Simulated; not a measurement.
# HRu16C: the cost of one run

Method: DFT PBE, scalar-relativistic, plane waves, PAW.

## 1. Starting point

The structure is monoclinic, space group Cm (No. 8). The conventional cell has a = 9.373 Å, b = 5.412 Å, c = 29.303 Å, α = 90.00°, β = 90.00°, γ = 90.00°. Ru (site symmetry 1) has 9 Ru at 2.65 to 2.71 Å in its first shell of neighbours. Around Ru (site symmetry m) lie 9 Ru at 2.65 to 2.71 Å. Ru (site symmetry m) has 12 Ru at 2.65 to 2.71 Å in its first shell of neighbours. Ru (site symmetry 1) is surrounded by 12 Ru at 2.65 to 2.71 Å. Only part of the 14 independent sites is listed.

Coordinates:

```
Ru C H
1.0
     5.41160    0.00000    0.00000
    -2.70580    4.68658    0.00000
     0.00000    0.00000   29.30285
Ru C H
16 1 1
Direct
  0.33333 0.16667 0.34126
  0.33333 0.66667 0.34126
  0.83333 0.16667 0.34126
  0.83333 0.66667 0.34126
  0.16667 0.33333 0.41433
  0.16667 0.83333 0.41433
  0.66667 0.33333 0.41433
  0.66667 0.83333 0.41433
  0.33333 0.16667 0.48739
  0.33333 0.66667 0.48739
  0.83333 0.16667 0.48739
  0.83333 0.66667 0.48739
  0.16667 0.33333 0.56045
  0.16667 0.83333 0.56045
  0.66667 0.33333 0.56045
  0.66667 0.83333 0.56045
  0.41667 0.83333 0.62120
  0.41667 0.83333 0.65874
```

Slab cut from the bulk at the bulk's listed lattice constants, lower half held.

## 2. Relaxing the atoms

Contents of input.yaml:

```yaml
crystal:
  lattice:
    - [5.41159866, 0.0, 0.0]
    - [-2.70579934, 4.68658192, 0.0]
    - [0.0, 0.0, 29.3028500456]
  atoms:
    - { symbol: Ru, position: [0.333333335, 0.166666665, 0.3412637332] }
    - { symbol: Ru, position: [0.333333335, 0.666666665, 0.3412637332] }
    - { symbol: Ru, position: [0.833333335, 0.166666665, 0.3412637332] }
    - { symbol: Ru, position: [0.833333335, 0.666666665, 0.3412637332] }
    - { symbol: Ru, position: [0.166666665, 0.333333335, 0.4143265927] }
    - { symbol: Ru, position: [0.166666665, 0.833333335, 0.4143265927] }
    - { symbol: Ru, position: [0.666666665, 0.333333335, 0.4143265927] }
    - { symbol: Ru, position: [0.666666665, 0.833333335, 0.4143265927] }
    - { symbol: Ru, position: [0.333333335, 0.166666665, 0.4873894522] }
    - { symbol: Ru, position: [0.333333335, 0.666666665, 0.4873894522] }
    - { symbol: Ru, position: [0.833333335, 0.166666665, 0.4873894522] }
    - { symbol: Ru, position: [0.833333335, 0.666666665, 0.4873894522] }
    - { symbol: Ru, position: [0.166666665, 0.333333335, 0.5604523116] }
    - { symbol: Ru, position: [0.166666665, 0.833333335, 0.5604523116] }
    - { symbol: Ru, position: [0.666666665, 0.333333335, 0.5604523116] }
    - { symbol: Ru, position: [0.666666665, 0.833333335, 0.5604523116] }
    - { symbol: C, position: [0.416666665, 0.833333335, 0.6211972561], spin: 1.0 }
    - { symbol: H, position: [0.416666665, 0.833333335, 0.6587362668] }
basis:
  ecutwfc: 600.0
  fft_grid_basis: typed
kpoints:
  mp_grid: { grid: [6, 6, 1] }
hamiltonian:
  xc: pbe
  pseudopotentials: { kind: paw }
scf:
  occupations: { method: gaussian, width: 0.1 }
output:
  forces: true
  eigenvalues: true
  populations: true
efield:
  axis: 3
  dipole_correction: true
  ramp_width: 0.04
magnetization:
  spin_polarized: true
relax:
  adjacent_minimum: "off"
  f_tol: 0.04
  max_steps: 40
  constraints: [{ sites: [0, 1, 2, 3, 4, 5, 6, 7] }]
```

The run is started by

```
> dft run input.yaml --threads 4 --pin off --max-ram 8847MiB --backend cpu --events-out ev --progress --plain --runs-dir out
```

**Question.** How long does this run take on 4 threads of Arm Neoverse V2, shared host, and how much memory does it need?

About 36 min, with a peak of 5.8 GiB.
